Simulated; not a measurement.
# ZnCd3Os: a trial structure relaxed, part 2 of 3

Where does this trial cell of ZnCd3Os go when cell and atoms are let free?

DFT PBE, scalar-relativistic, plane waves, PAW.

## 4. Spin check on a coarse mesh

File input.yaml:

```yaml
crystal:
  lattice:
    - [4.8018026705, 0.0, 0.0]
    - [0.0, 4.8018026705, 0.0]
    - [0.0, 0.0, 4.8018026705]
  atoms:
    - { symbol: Zn, position: [0.5, 0.5, 0.5] }
    - { symbol: Cd, position: [0.5, 0.0, 0.5] }
    - { symbol: Cd, position: [0.5, 0.5, 0.0] }
    - { symbol: Cd, position: [0.0, 0.5, 0.5] }
    - { symbol: Os, position: [0.0, 0.0, 0.0], spin: 1.0 }
basis:
  ecutwfc: 420
kpoints:
  mp_grid: { grid: [4, 4, 4] }
hamiltonian:
  xc: pbe
scf:
  occupations: { method: gaussian, width: 0.1 }
  lower_state_search: "off"
output:
  forces: true
  stress: true
  eigenvalues: true
  populations: true
magnetization:
  spin_polarized: true
```

On the command line:

```
$ dft run input.yaml --threads 1 --pin off --max-ram 2048MiB --backend cpu --events-out ev --progress --plain --runs-dir out
```

What it wrote (excerpt; [...] marks lines left out):

```text
[...]
SCF converged after 19 iterations
Magnetization: 1.8521 μB (44.9260 up, 43.0740 down)
Absolute magnetization: 2.1968 μB (∫|ρ↑−ρ↓|, with the PAW one-centre terms)
Spin contamination: 0.0993 ħ² per cell (⟨S²⟩ above its minimum at these occupations)
[...]
        0.000000       1.881838       0.000000
        0.000000       0.000000       1.881838
  P = ⅓ Tr σ = 1.8818 GPa (18.818 kbar)
--- Band table (eV; the first three rows and the last of 20) ---
[...]
--- Löwdin populations: 5 sites ---
  site symbol       q [e]    m [muB]
     0     Zn     11.4413    -0.0150
     1     Cd     19.3503     0.0044
     2     Cd     19.3503     0.0044
     3     Cd     19.3503     0.0044
     4     Os     16.5995     2.0126
  spilling = 0.021686 (of n_electrons = 88.000000)
```

Run time: 7.3 s. Hardware: 1 thread of Intel Xeon 6975P-C (Granite Rapids), shared host; peak memory 0.5 GiB.

By site:

```tsv
atom	moment in the atom's sphere (μB)	Löwdin electrons
Zn1	0.00	11.44
Cd2	0.00	19.35
Cd3	0.00	19.35
Cd4	0.00	19.35
Os5	1.90	16.60
```

The Löwdin counts miss 1.91 of the 88 electrons, which the atomic orbitals do not span, so they are no charges.

The same cell is solved with trial moments on Os. The largest site moment that stays is 1.90 μB and the cell's total 1.85 μB. The workflow keeps spin only above 0.25 μB on a site, so spin is kept from here on.

## 5. Full relaxation

The end of the coarse run is made exact in the group found at a tolerance of 0.06 Å and reduced to its primitive cell.

Changes to input.yaml since step 4:

```diff
@@ -10,3 +10,3 @@
     - { symbol: Cd, position: [0.0, 0.5, 0.5] }
-    - { symbol: Os, position: [0.0, 0.0, 0.0], spin: 1.0 }
+    - { symbol: Os, position: [0.0, 0.0, 0.0], spin: 2.09 }
 basis:
@@ -14,3 +14,3 @@
 kpoints:
-  mp_grid: { grid: [4, 4, 4] }
+  mp_grid: { grid: [8, 8, 8] }
 hamiltonian:
@@ -19,3 +19,2 @@
   occupations: { method: gaussian, width: 0.1 }
-  lower_state_search: "off"
 output:
@@ -27 +26,6 @@
   spin_polarized: true
+relax:
+  adjacent_minimum: "off"
+  f_tol: 0.01
+  max_steps: 80
+  cell: { stress_tol: 0.05 }
```

On the command line:

```
$ dft run input.yaml --threads 1 --pin off --max-ram 2048MiB --backend cpu --events-out ev --progress --plain --runs-dir out
```

What it wrote:

```text
Warning: RAYON_NUM_THREADS=1 ignored (pool sized by the plan → 1); use --threads N
Engine: dft, x86_64-unknown-linux-gnu
Pseudopotentials: kind: paw
Pseudopotential: Zn, paw, valence charge 12, recommended cutoff 420 eV (normal), Zn.paw
Pseudopotential: Cd, paw, valence charge 20, recommended cutoff 420 eV (normal), Cd.paw
Pseudopotential: Os, paw, valence charge 16, recommended cutoff 420 eV (normal), Os.paw
Functional definition: PBE
  parameter kappa = 0.804
  parameter beta = 0.06672455060314922
  exchange = pbe_x(kappa = kappa, mu = beta*pi^2/3)
  correlation = pbe_c(beta = beta)
Crystal: 5 atoms, lattice volume = 110.717 Å³
Basis set: ecut = 420 eV, 2109 PW (Γ), exchange–correlation on 72×72×72 points (8 copies of the dense FFT grid, shifted against one another)
Bands: 55, of which v1, the nominal top of the filled ones, is band 44 counted from 1 (43 counted from 0)
Symmetry: 48 space group operations
Space group: Pm-3m (ITA 221), of the structure as read, at distance tolerance 4.8e-5 Å
Magnetic group: BNS 221.92 (UNI 1594), of the structure as read, at distance tolerance 4.8e-5 Å
k-points: 35 of 512
Non-local potential: Zn, projectors of the file, l = 0: 2, l = 1: 2, l = 2: 3, l = 3: 1
Non-local potential: Cd, projectors of the file, l = 0: 3, l = 1: 2, l = 2: 2, l = 3: 1
Non-local potential: Os, projectors of the file, l = 0: 3, l = 1: 2, l = 2: 2, l = 3: 1
PAW form: soft (Blöchl's): semilocal exchange-correlation on the pseudo side does not see the compensation charge
PAW one-centre angular grid: Zn, 590 points (default); XC on 64 Gauss nodes
PAW one-centre angular grid: Cd, 590 points (default); XC on 64 Gauss nodes
PAW one-centre angular grid: Os, 590 points (default); XC on 64 Gauss nodes
Initial density: superposition of atomic densities (chi_scale 0.1, normalization cell, long waves kept (reshape's long-wave potential 0.00 eV rms))
Starting moments: Σ|m| = 2.09 μB on 1 of 5 sites
Initial wavefunctions: pseudopotential atomic-orbital guess
Functional: x = pbe(κ = 0.804, μ = 0.2195149727645171), c = pbe(β = 0.06672455060314922)
iter 1 solved again at ethr=2.37e-3 eV; its pass at ethr=3.10e-3 eV (dr2=2.09e0 eV) is discarded
SCF iter   1: F=—  HF=-39460.706109 eV  |F-HF|=—  |Δ(HF+E_count)|=         —  Δρ=1.79e-2 (↑1.67e-2 ↓1.79e-2)  dr2=2.12e0  dr2_m=2.44e-2  M=2.144 μB ∫|m|=2.309 μB  β_m=0.30  ethr=2.37e-3  ⟨swp⟩=1.2  Hψ=18792  notcnv=0
Mixer restart at iter 1: flushing history
preconditioner: auto → Kerker (q_TF=auto, 2.626 Å⁻¹)  [metal: Δε(μ)=0.004 eV  Ē_g=11.319 eV  σ=0.100 eV  W_gap=0.02  n_scr=32 (ndim 8)  ℏωp=26.4 eV  f_vac=0.001  D(μ)=4.84/eV (n_scr^D=32)]
spin=Collinear: Kerker preconditioning applied to the charge; magnetization (m = ρ↑ − ρ↓) channel mixes plain (no charge-response kernel on spin).
SCF iter   2: F=—  HF=-39460.372420 eV  |F-HF|=—  |Δ(HF+E_count)|=   3.34e-1  Δρ=1.33e-2 (↑1.10e-2 ↓1.33e-2)  dr2=1.12e0  dr2_m=1.58e-2  M=2.154 μB ∫|m|=2.346 μB  β_m=0.64  ethr=2.37e-3  ⟨swp⟩=2.0  Hψ=4391  notcnv=0
SCF iter   3: F=—  HF=-39460.179613 eV  |F-HF|=—  |Δ(HF+E_count)|=   1.93e-1  Δρ=5.46e-3 (↑5.46e-3 ↓4.89e-3)  dr2=7.08e-2  dr2_m=2.14e-3  M=2.178 μB ∫|m|=2.442 μB  β_m=0.57  ethr=1.28e-3  ⟨swp⟩=2.4  Hψ=6289  notcnv=0  defer=231
SCF iter   4: F=—  HF=-39460.243285 eV  |F-HF|=—  |Δ(HF+E_count)|=         —  Δρ=5.26e-3 (↑5.26e-3 ↓2.76e-3)  dr2=3.55e-2  dr2_m=9.41e-3  M=2.314 μB ∫|m|=2.587 μB  β_m=0.57  ethr=8.04e-5  ⟨swp⟩=2.0  Hψ=6851  notcnv=0  defer=247
Mixer restart at iter 4: flushing history
SCF iter   5: F=—  HF=-39460.327374 eV  |F-HF|=—  |Δ(HF+E_count)|=   8.41e-2  Δρ=2.78e-3 (↑2.78e-3 ↓2.05e-3)  dr2=3.56e-2  dr2_m=6.08e-4  M=2.281 μB ∫|m|=2.556 μB  β_m=0.78  ethr=4.04e-5  ⟨swp⟩=2.0  Hψ=5565  notcnv=0  defer=244
SCF iter   6: F=—  HF=-39460.406046 eV  |F-HF|=—  |Δ(HF+E_count)|=   7.87e-2  Δρ=2.85e-3 (↑1.36e-3 ↓2.85e-3)  dr2=3.97e-2  dr2_m=8.09e-4  M=2.242 μB ∫|m|=2.512 μB  β_m=0.89  ethr=4.04e-5  ⟨swp⟩=2.0  Hψ=5714  notcnv=0  defer=252
SCF iter   7: F=—  HF=-39460.441607 eV  |F-HF|=—  |Δ(HF+E_count)|=   3.56e-2  Δρ=2.95e-3 (↑1.01e-3 ↓2.95e-3)  dr2=3.81e-2  dr2_m=1.61e-3  M=2.205 μB ∫|m|=2.464 μB  β_m=0.15  ethr=4.04e-5  ⟨swp⟩=2.0  Hψ=5454  notcnv=0  defer=248
SCF iter   8: F=—  HF=-39460.437529 eV  |F-HF|=—  |Δ(HF+E_count)|=   4.08e-3  Δρ=1.80e-3 (↑1.08e-3 ↓1.80e-3)  dr2=2.14e-2  dr2_m=2.24e-4  M=2.198 μB ∫|m|=2.451 μB  β_m=0.68  ethr=4.04e-5  ⟨swp⟩=1.0  Hψ=3859  notcnv=0  defer=248
SCF iter   9: F=—  HF=-39460.456479 eV  |F-HF|=—  |Δ(HF+E_count)|=   1.89e-2  Δρ=6.66e-4 (↑2.89e-4 ↓6.66e-4)  dr2=4.62e-4  dr2_m=1.94e-4  M=2.140 μB ∫|m|=2.358 μB  β_m=0.84  ethr=2.43e-5  ⟨swp⟩=2.2  Hψ=6881  notcnv=0  defer=253
SCF iter  10: F=—  HF=-39460.457844 eV  |F-HF|=—  |Δ(HF+E_count)|=   1.36e-3  Δρ=1.99e-4 (↑1.99e-4 ↓1.32e-4)  dr2=5.00e-5  dr2_m=1.92e-5  M=2.166 μB ∫|m|=2.392 μB  β_m=0.92  ethr=5.25e-7  ⟨swp⟩=2.3  Hψ=7064  notcnv=0  defer=253
SCF iter  11: F=—  HF=-39460.457844 eV  |F-HF|=—  |Δ(HF+E_count)|=   4.73e-7  Δρ=1.19e-4 (↑4.75e-5 ↓1.19e-4)  dr2=1.94e-5  dr2_m=6.38e-6  M=2.169 μB ∫|m|=2.396 μB  β_m=0.96  ethr=5.68e-8  ⟨swp⟩=2.1  Hψ=6417  notcnv=0  defer=253
SCF iter  12: F=—  HF=-39460.457879 eV  |F-HF|=—  |Δ(HF+E_count)|=   3.44e-5  Δρ=3.65e-5 (↑1.76e-5 ↓3.65e-5)  dr2=2.43e-6  dr2_m=5.72e-7  M=2.173 μB ∫|m|=2.401 μB  β_m=0.98  ethr=2.20e-8  ⟨swp⟩=2.0  Hψ=6411  notcnv=0  defer=253
SCF iter  13: F=—  HF=-39460.457882 eV  |F-HF|=—  |Δ(HF+E_count)|=   3.76e-6  Δρ=5.94e-6 (↑5.75e-6 ↓5.94e-6)  dr2=1.32e-7  dr2_m=4.34e-10  M=2.174 μB ∫|m|=2.403 μB  β_m=0.90  ethr=2.76e-9  ⟨swp⟩=2.3  Hψ=6811  notcnv=0  defer=253
SCF iter  14: F=—  HF=-39460.457882 eV  |F-HF|=—  |Δ(HF+E_count)|=   1.35e-8  Δρ=2.74e-6 (↑2.73e-6 ↓2.74e-6)  dr2=3.39e-8  dr2_m=4.08e-11  M=2.174 μB ∫|m|=2.403 μB  β_m=0.95  ethr=1.51e-10  ⟨swp⟩=2.0  Hψ=6375  notcnv=0  defer=253
SCF iter  15: F=-39460.457882 eV  HF=-39460.457882 eV  |F-HF|=4.88e-9  |Δ(HF+E_count)|=  9.97e-10  Δρ=1.14e-6 (↑8.79e-7 ↓1.14e-6)  dr2=5.91e-9  dr2_m=1.22e-10  M=2.174 μB ∫|m|=2.403 μB  ethr=3.85e-11  ⟨swp⟩=6.8  Hψ=14160  notcnv=0
SCF 1 converged in 15 iterations: F = -39460.457882 eV  dr2 = 5.91e-9
relax step   1: F+E_penalty+E_count = -39460.45788240 eV  Δ(F+E_penalty+E_count) = +0.000e0 eV  max|allowed force component| = 9.035e-29 eV/Å  Δτ_max = 0.0000 Å  P = +2.115 GPa  Ω = 110.717 Å³  (15 SCF iters, dr2 threshold 1.00e-7 eV, accepted)
[... 18 lines left out ...]
relax step   2: F+E_penalty+E_count = -39460.48431817 eV  Δ(F+E_penalty+E_count) = -2.644e-2 eV  max|allowed force component| = 1.467e-29 eV/Å  Δτ_max = 0.0000 Å  P = +0.789 GPa  Ω = 113.806 Å³  energy of the carried Pulay correction = -1.352e-3 eV  (9 SCF iters, dr2 threshold 5.00e-7 eV, accepted)
[... 15 lines left out ...]
relax step   3: F+E_penalty+E_count = -39460.48827648 eV  Δ(F+E_penalty+E_count) = -3.958e-3 eV  max|allowed force component| = 2.732e-29 eV/Å  Δτ_max = 0.0000 Å  P = +0.017 GPa  Ω = 115.727 Å³  energy of the carried Pulay correction = -2.174e-3 eV  (9 SCF iters, dr2 threshold 5.00e-7 eV, accepted)
[... 13 lines left out ...]
relax step   4: F+E_penalty+E_count = -39460.49034771 eV  Δ(F+E_penalty+E_count) = -2.071e-3 eV  max|allowed force component| = 2.816e-29 eV/Å  Δτ_max = 0.0000 Å  P = +0.009 GPa  Ω = 115.727 Å³  stress off target by 8.61e-3 GPa  SCF on the basis re-selected at this cell (its energy is not comparable with the rows above)  (8 SCF iters)
basis re-selected at this cell: Δ(F+E_penalty+E_count) = -2.071e-3 eV, ΔP = -0.008 GPa vs the last step (what re-selecting the basis moved, of the pressure what is left beyond the Pulay correction that the steps carried, after the strain that the cell walked since its last selection, with what the two solves' SCF thresholds leave and, on support functions, any second-order correction that the steps lacked; it is no measure of the basis error at this ecutwfc). This SCF's stress stands 8.61e-3 GPa from its target on what of the cell is left free (relax.cell.stress_tol is 5.00e-2 GPa) and its largest allowed force component is 2.82e-29 eV/Å (relax.f_tol is 1.00e-2 eV/Å): within both
SCF converged after 8 iterations
Magnetization: 2.4511 μB (45.2256 up, 42.7744 down)
Absolute magnetization: 2.7202 μB (∫|ρ↑−ρ↓|, with the PAW one-centre terms)
Spin contamination: 0.1155 ħ² per cell (⟨S²⟩ above its minimum at these occupations)
Per-site moments (μB) at R_I (Å): [(0.015160806895930974, 1.0050925811366116), (0.006358217183912022, 1.0050925811366116), (0.006358217183912079, 1.0050925811366116), (0.006358217183912147, 1.0050925811366116), (2.3704803233342404, 1.4214155596839766)]
Free energy (F): -39460.490348 eV
Harris-Foulkes:  -39460.490348 eV  (|F-HF|=7.28e-12)
Internal energy: -39460.473496 eV  (E = F + TS)
E sigma→0 (E₀):  -39460.481922 eV
Entropy (-TS):   -0.016852 eV (-3.370 meV/atom)
Fermi energy:    11.653279 eV
--- Per-component energies (eV) ---
  E_band       = -1555.427915
  E_kinetic    = 2207.236984
  E_local      = -13292.049893  (includes V_loc(G=0)·N_el)
  E_nonlocal   = 702.509875
  E_hartree    = 6017.736099
  E_xc         = -931.943780
  E_vxc        = -997.596311  (∫ρ·V_xc dr)
  E_paw        = -23079.834989  (= ΣΔE_a)
  E_vpaw       = -2211.000306  (= ΣTr[D̂ρ^β])
  E_aug_tail   = -0.000345  (compensation charges beyond the density's cutoff)
  E_ewald      = -11084.127448
  E_smearing   = -0.016852  (= −TS)
  E_closure    = 0.000000  (closes the sum)
  Σ components = -39460.490348   (vs F -39460.490348, Δ=0.00e0)
--- Forces (eV/Å), atoms counted from 1 ---
  atom   1  Zn     0.00000000    -0.00000000    -0.00000000
  atom   2  Cd    -0.00000000     0.00000000     0.00000000
  atom   3  Cd    -0.00000000     0.00000000    -0.00000000
  atom   4  Cd    -0.00000000     0.00000000    -0.00000000
  atom   5  Os     0.00000000     0.00000000     0.00000000
  max |Σ_I F_I| component: 6.96e-29 eV/Å
--- Stress (GPa, compression-positive) ---
        0.008607       0.000000      -0.000000
        0.000000       0.008607       0.000000
       -0.000000       0.000000       0.008607
  P = ⅓ Tr σ = 0.0086 GPa (0.086 kbar)
--- Band table (eV; the first three rows and the last of 70) ---
  k-point 0 ↑: bands = ["-91.0391", "-91.0386", "-91.0386", "-74.1626", "-52.1931", "-52.1931", "-52.1931", "-52.0425", "-52.0425", "-52.0425", "-52.0420", "-52.0420", "-52.0420", "-33.7338", "-33.7338", "-33.7338", "1.4077", "1.9576", "1.9576", "2.2062", "2.2062", "2.2062", "3.0292", "3.0292", "3.2376", "3.2376", "3.2376", "3.4011", "3.4011", "3.4011", "3.5119", "4.1082", "4.2208", "4.2208", "4.2208", "4.6017", "4.6017", "9.5201", "9.5201", "10.3702", "10.3702", "10.3702", "10.4032", "10.4032", "10.4032", "11.2893", "13.1917", "13.1917", "16.3332", "16.3332", "16.3332", "17.4619", "17.4619", "17.4619", "19.2263"]
[... 3 lines left out ...]
--- Relaxed structure (3 steps of the walk, 3 accepted, 1 SCFs on fresh bases) ---
  F+E_penalty+E_count = -39460.49034771 eV   max|allowed force component| = 2.816e-29 eV/Å   (the final SCF, on the basis selected at the relaxed cell)
  cell:  # Å, volume = 115.7274 Å³
    - [4.8731761509653895, -2.006177025403385e-36, 1.925929944387236e-34]
    - [-1.304015066512191e-34, 4.8731761509653895, 3.2098832406453924e-35]
    - [6.419766481290785e-35, 3.2098832406453924e-35, 4.8731761509653895]
  atoms:
    - { symbol: Zn, position: [0.5, 0.5, 0.5] }
    - { symbol: Cd, position: [0.5, -2.3814408524101443e-36, 0.5] }
    - { symbol: Cd, position: [0.5, 0.5, -2.6727647100921956e-51] }
    - { symbol: Cd, position: [-5.013559689414221e-37, 0.5, 0.5] }
    - { symbol: Os, position: [-3.8437290950569686e-36, 2.0889832035752192e-38, -4.177966407758427e-37] }
--- Löwdin populations: 5 sites ---
  site symbol       q [e]    m [muB]
     0     Zn     11.4549     0.0066
     1     Cd     19.3911     0.0261
     2     Cd     19.3911     0.0261
     3     Cd     19.3911     0.0261
     4     Os     16.4938     2.4980
  spilling = 0.021342 (of n_electrons = 88.000000)
```

It took 69 s on 1 thread of Intel Xeon 6975P-C (Granite Rapids), shared host; peak memory 0.7 GiB.

Relaxation path:

```
step  E - E(step 1) (eV/cell)  largest force component (eV/Å)  pressure (GPa)  volume (Å³)
   1                   0.0000                          0.0000            2.11       110.72
   2                  -0.0264                          0.0000            0.79       113.81
   3                  -0.0304                          0.0000            0.02       115.73
   4                  -0.0325                          0.0000            0.01       115.73
```

Step 1 is the start. Step 4 repeats the geometry before it on a plane-wave basis chosen anew for that cell, so its energy need not be comparable with the rows above.

|  | before | after | change |
| --- | --- | --- | --- |
| a (Å) | 4.802 | 4.873 | +1.5 % |
| b (Å) | 4.802 | 4.873 | +1.5 % |
| c (Å) | 4.802 | 4.873 | +1.5 % |
| volume (Å³/atom) | 22.14 | 23.15 | +4.5 % |
| shortest distance (Å) | 2.401 | 2.437 | +1.5 % |
| space group (0.01 Å) | Pm-3m | Pm-3m | same |

Forces and stress were held to the start's 48 operations: a distortion of lower symmetry was not tested.

Per atom:

```tsv
atom	moment in the atom's sphere (μB)	Löwdin electrons
Zn1	0.02	11.46
Cd2	0.01	19.39
Cd3	0.01	19.39
Cd4	0.01	19.39
Os5	2.37	16.49
```

The Löwdin counts miss 1.88 of the 88 electrons, which the atomic orbitals do not span, so they are no charges.

(Continued in part 3 of 3.)
